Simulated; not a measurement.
# CH4ClFO2Si: one molecule under many settings, part 2 of 2

Gaussian basis; the settings change from run to run. The steps go on from the part before.

**7. PBEsol/def2-SVPD**

This run has D3(BJ) dispersion.

The input, in.yaml:

```yaml
crystal:
  periodic: [false, false, false]
  atoms:
    - {symbol: O, position_ang: [0.386768, -1.025643, -1.302321]}
    - {symbol: C, position_ang: [-0.763000, -0.564099, -0.728997]}
    - {symbol: F, position_ang: [-1.689435, -1.545204, -0.691403]}
    - {symbol: Cl, position_ang: [-1.379654, 0.721900, -1.807229]}
    - {symbol: O, position_ang: [-0.612873, -0.121521, 0.536652]}
    - {symbol: Si, position_ang: [0.623129, 0.873053, 1.071461]}
    - {symbol: H, position_ang: [0.661564, -1.810651, -0.810245]}
    - {symbol: H, position_ang: [0.194774, 1.273258, 2.427560]}
    - {symbol: H, position_ang: [0.770062, 2.040616, 0.174383]}
    - {symbol: H, position_ang: [1.891565, 0.107190, 1.133141]}
basis:
  gaussian: {orbitals: def2-SVPD}
hamiltonian: {xc: {name: PBEsol}, dispersion: d3bj}
output: {forces: true}
```

Command:

```
> dft run in.yaml --threads 4 --pin off --events-out ev --progress --plain --max-ram 10444MiB
```

Standard output (excerpt; [...] marks lines left out):

```text
Functional definition: PBEsol
  name "PBEsol"
  cite "Perdew et al., Phys. Rev. Lett. 100, 136406 (2008) doi:10.1103/PhysRevLett.100.136406"
  cite "Perdew, Burke & Ernzerhof, Phys. Rev. Lett. 77, 3865 (1996) doi:10.1103/PhysRevLett.77.3865"
  parent pbesol
[...]
1484 factors; their error is unknown
[...]
mean field -28226.32843206 eV, -1037.2984373858 hartree, gradient 4.7e-5 eV, S^2 0.000000; 0 other end points of the search recorded, 0 dependent functions left out
[...]
reference -28226.32848544 eV, -1037.2984393471 hartree; 33, 33 occupied and 139, 139 virtual orbitals, 1484 factors
Total energy: -28226.42200467 eV, -1037.3018761157 hartree
Atom 0 at     0.386768    -1.025643    -1.302321 Å, force     0.073554     0.435993    -0.450728 eV/Å
Atom 1 at    -0.763000    -0.564099    -0.728997 Å, force     0.220627     0.023360     0.094967 eV/Å
Atom 2 at    -1.689435    -1.545204    -0.691403 Å, force    -0.421461    -0.404754     0.001680 eV/Å
Atom 3 at    -1.379654     0.721900    -1.807229 Å, force    -0.148332     0.346726    -0.279066 eV/Å
Atom 4 at    -0.612873    -0.121521     0.536652 Å, force    -0.771863    -0.512446    -0.034656 eV/Å
Atom 5 at     0.623129     0.873053     1.071461 Å, force     0.600674     0.485516     0.267787 eV/Å
Atom 6 at     0.661564    -1.810651    -0.810245 Å, force     0.233847    -0.545833     0.312705 eV/Å
Atom 7 at     0.194774     1.273258     2.427560 Å, force    -0.114822     0.088396     0.327295 eV/Å
Atom 8 at     0.770062     2.040616     0.174383 Å, force     0.019062     0.286390    -0.246971 eV/Å
Atom 9 at     1.891565     0.107190     1.133141 Å, force     0.308713    -0.203347     0.006986 eV/Å
Dipole moment:     0.430066    -0.071808     0.337526 e Å
```

It took 0.75 s on 4 threads of AMD EPYC 9R45, shared host; peak memory 0.25 GiB.

Largest force 0.927 eV/Å, dipole 2.65 D.

**8. PBEsol/def2-SVP**

This run has charge +1, multiplicity 2, atoms shaken by 0.03 Å, D3(BJ) dispersion.

The input, in.yaml:

```yaml
crystal:
  periodic: [false, false, false]
  atoms:
    - {symbol: O, position_ang: [0.336445, -1.068997, -1.335509]}
    - {symbol: C, position_ang: [-0.777943, -0.535110, -0.738665]}
    - {symbol: F, position_ang: [-1.672195, -1.557681, -0.742587]}
    - {symbol: Cl, position_ang: [-1.350599, 0.693342, -1.814089]}
    - {symbol: O, position_ang: [-0.644299, -0.118671, 0.525254]}
    - {symbol: Si, position_ang: [0.615063, 0.928694, 1.048192]}
    - {symbol: H, position_ang: [0.633966, -1.802567, -0.817452]}
    - {symbol: H, position_ang: [0.218453, 1.292157, 2.359776]}
    - {symbol: H, position_ang: [0.789928, 2.027704, 0.113403]}
    - {symbol: H, position_ang: [1.890729, 0.118574, 1.132485]}
basis:
  gaussian: {orbitals: def2-SVP}
total_charge: 1
magnetization: {spin_polarized: true, initial_magnetization: 1}
hamiltonian: {xc: {name: PBEsol}, dispersion: d3bj}
output: {forces: true}
```

Same command.

Standard output (excerpt; [...] marks lines left out):

```text
Functional definition: PBEsol
  name "PBEsol"
  cite "Perdew et al., Phys. Rev. Lett. 100, 136406 (2008) doi:10.1103/PhysRevLett.100.136406"
  cite "Perdew, Burke & Ernzerhof, Phys. Rev. Lett. 77, 3865 (1996) doi:10.1103/PhysRevLett.77.3865"
  parent pbesol
[...]
1215 factors; their error is unknown
[...]
mean field -28214.75550054 eV, -1036.8731399967 hartree, gradient 1.2e-5 eV, S^2 0.751451; 8 other end points of the search recorded, 0 dependent functions left out
[...]
reference -28214.75553054 eV, -1036.8731410990 hartree; 33, 32 occupied and 79, 80 virtual orbitals, 1215 factors
Total energy: -28214.84915946 eV, -1036.8765818985 hartree
Atom 0 at     0.336445    -1.068997    -1.335509 Å, force     0.147294     2.688281    -0.489632 eV/Å
Atom 1 at    -0.777943    -0.535110    -0.738665 Å, force    -0.780252    -3.199260    -1.249664 eV/Å
Atom 2 at    -1.672195    -1.557681    -0.742587 Å, force    -0.355304     0.499724     0.459614 eV/Å
Atom 3 at    -1.350599     0.693342    -1.814089 Å, force    -0.500886     1.124448    -0.478576 eV/Å
Atom 4 at    -0.644299    -0.118671     0.525254 Å, force     0.446577     0.282305     0.018776 eV/Å
Atom 5 at     0.615063     0.928694     1.048192 Å, force     0.809679     0.060836     0.029656 eV/Å
Atom 6 at     0.633966    -1.802567    -0.817452 Å, force     0.602778    -2.073076     0.959088 eV/Å
Atom 7 at     0.218453     1.292157     2.359776 Å, force    -0.526077     0.364494     1.521411 eV/Å
Atom 8 at     0.789928     2.027704     0.113403 Å, force     0.078350     0.517674    -0.748215 eV/Å
Atom 9 at     1.890729     0.118574     1.132485 Å, force     0.077840    -0.265426    -0.022458 eV/Å
Dipole moment:     0.699770     0.240439     0.454604 e Å
```

Run time: 1.8 s. Hardware: 4 threads of AMD EPYC 9R45, shared host.

Largest force 3.522 eV/Å, ⟨S²⟩ 0.751.

**9. r2SCAN50/def2-SVP**

Set apart from the defaults: D3(BJ) dispersion, the search for lower states set to off.

The input, in.yaml:

```yaml
crystal:
  periodic: [false, false, false]
  atoms:
    - {symbol: O, position_ang: [0.386768, -1.025643, -1.302321]}
    - {symbol: C, position_ang: [-0.763000, -0.564099, -0.728997]}
    - {symbol: F, position_ang: [-1.689435, -1.545204, -0.691403]}
    - {symbol: Cl, position_ang: [-1.379654, 0.721900, -1.807229]}
    - {symbol: O, position_ang: [-0.612873, -0.121521, 0.536652]}
    - {symbol: Si, position_ang: [0.623129, 0.873053, 1.071461]}
    - {symbol: H, position_ang: [0.661564, -1.810651, -0.810245]}
    - {symbol: H, position_ang: [0.194774, 1.273258, 2.427560]}
    - {symbol: H, position_ang: [0.770062, 2.040616, 0.174383]}
    - {symbol: H, position_ang: [1.891565, 0.107190, 1.133141]}
basis:
  gaussian: {orbitals: def2-SVP}
hamiltonian: {xc: {name: r2SCAN50}, dispersion: d3bj}
scf: {lower_state_search: off}
```

Launched as before.

Standard output (excerpt; [...] marks lines left out):

```text
Warning: the engine holds no damping parameters fitted to this dispersion correction and functional, so the run takes those fitted to r2scan50 beside the three-body term, which d3bj leaves out (hamiltonian.dispersion, under Limitations)
Functional definition: r2SCAN50
  name "r2SCAN50"
  cite "Bursch, Neugebauer, Ehlert & Grimme, J. Chem. Phys. 156, 134105 (2022) doi:10.1063/5.0086040"
  cite "Furness, Kaplan, Ning, Perdew & Sun, J. Phys. Chem. Lett. 11, 8208 (2020) doi:10.1021/acs.jpclett.0c02405"
  cite "Furness, Kaplan, Ning, Perdew & Sun, J. Phys. Chem. Lett. 11, 9248 (2020) doi:10.1021/acs.jpclett.0c03077"
  parent r2scan
[...]
1067 factors; integrals over basis functions are off by at most 1.3e-3 eV
[...]
mean field -28294.03479479 eV, -1039.7866003230 hartree, gradient 6.8e-6 eV, S^2 0.000000; 0 other end points of the search recorded, 0 dependent functions left out
reference -28294.03479970 eV, -1039.7866005034 hartree; 33, 33 occupied and 79, 79 virtual orbitals, 1067 factors
Total energy: -28294.11902468 eV, -1039.7896957142 hartree
Checks for a lower state left out: stability, starts, cluster_reference, orbital_swaps, neighbouring_geometries, increment
```

It took 0.6 s on 4 threads of AMD EPYC 9R45, shared host.

**10. r2SCAN50/def2-mTZVPP**

This run has relativity set to scalar, the search for lower states set to full.

Changes to in.yaml since step 9:

```diff
@@ -14,4 +14,4 @@
 basis:
-  gaussian: {orbitals: def2-SVP}
-hamiltonian: {xc: {name: r2SCAN50}, dispersion: d3bj}
-scf: {lower_state_search: off}
+  gaussian: {orbitals: def2-mTZVPP}
+hamiltonian: {xc: {name: r2SCAN50}, pseudopotentials: {relativity: scalar}}
+scf: {lower_state_search: full}
```

Launched as before.

Standard output (excerpt; [...] marks lines left out):

```text
Functional definition: r2SCAN50
  name "r2SCAN50"
  cite "Bursch, Neugebauer, Ehlert & Grimme, J. Chem. Phys. 156, 134105 (2022) doi:10.1063/5.0086040"
  cite "Furness, Kaplan, Ning, Perdew & Sun, J. Phys. Chem. Lett. 11, 8208 (2020) doi:10.1021/acs.jpclett.0c02405"
  cite "Furness, Kaplan, Ning, Perdew & Sun, J. Phys. Chem. Lett. 11, 9248 (2020) doi:10.1021/acs.jpclett.0c03077"
  parent r2scan
[...]
1564 factors; their error is unknown
[...]
mean field -28364.25002494 eV, -1042.3669624372 hartree, gradient 2.0e-5 eV, S^2 0.000000; 0 other end points of the search recorded, 0 dependent functions left out
reference -28364.25003140 eV, -1042.3669626747 hartree; 33, 33 occupied and 132, 132 virtual orbitals, 1564 factors
Total energy: -28364.25003140 eV, -1042.3669626747 hartree
Relativity: scalar
```

It took 1.2 s on 4 threads of AMD EPYC 9R45, shared host; peak memory 0.42 GiB.

**11. The runs in one table**

| level | charge | multiplicity | geometry | functions | energy (eV) | time |
| --- | --- | --- | --- | --- | --- | --- |
| wB97/def2-TZVPP | 0 | 1 | relaxed | 264 | -28317.063 | 2.1 s |
| BHLYP/cc-pVDZ | -1 | 2 | relaxed | 112 | -28308.822 | 2 s |
| PBE/x2c-TZVPPall | 1 | 2 | relaxed | 264 | -28351.811 | 16 s |
| PBEsol/def2-TZVPD | 0 | 1 | relaxed | 282 | -28242.168 | 1.1 s |
| B2PLYP/aug-cc-pVDZ | 0 | 1 | shaken, point charge | 182 | -28297.932 | 3 s |
| PBEsol/def2-SVPD | 0 | 1 | relaxed | 172 | -28226.422 | 0.75 s |
| PBEsol/def2-SVP | 1 | 2 | shaken | 112 | -28214.849 | 1.8 s |
| r2SCAN50/def2-SVP | 0 | 1 | relaxed | 112 | -28294.119 | 0.6 s |
| r2SCAN50/def2-mTZVPP | 0 | 1 | relaxed | 165 | -28364.250 | 1.2 s |

**12. What came out**

The summary covers parts 1 to 2.

```
                                         quantity                     value
                                             runs                         9
                                         quickest  r2SCAN50/def2-SVP, 0.6 s
                                          slowest    PBE/x2c-TZVPPall, 16 s
spread of total energies, same state and geometry                  137.8 eV
```

What this shows: PBE/x2c-TZVPPall took 27 times as long as r2SCAN50/def2-SVP. The jobs differ in tasks and options as well as level. Total energies at one charge and spin differ by 138 eV between levels, so only differences within one level mean anything. Some of these runs are scalar-relativistic and others not, which shifts the totals of all-electron atoms past neon by several eV an atom and more; core potentials, where a basis has them, take the core out of the total altogether. At the PBE0-D4/def2-TZVP geometry and in the same state, the sound runs without point charges leave forces up to 0.93 eV/Å (PBEsol/def2-SVPD).
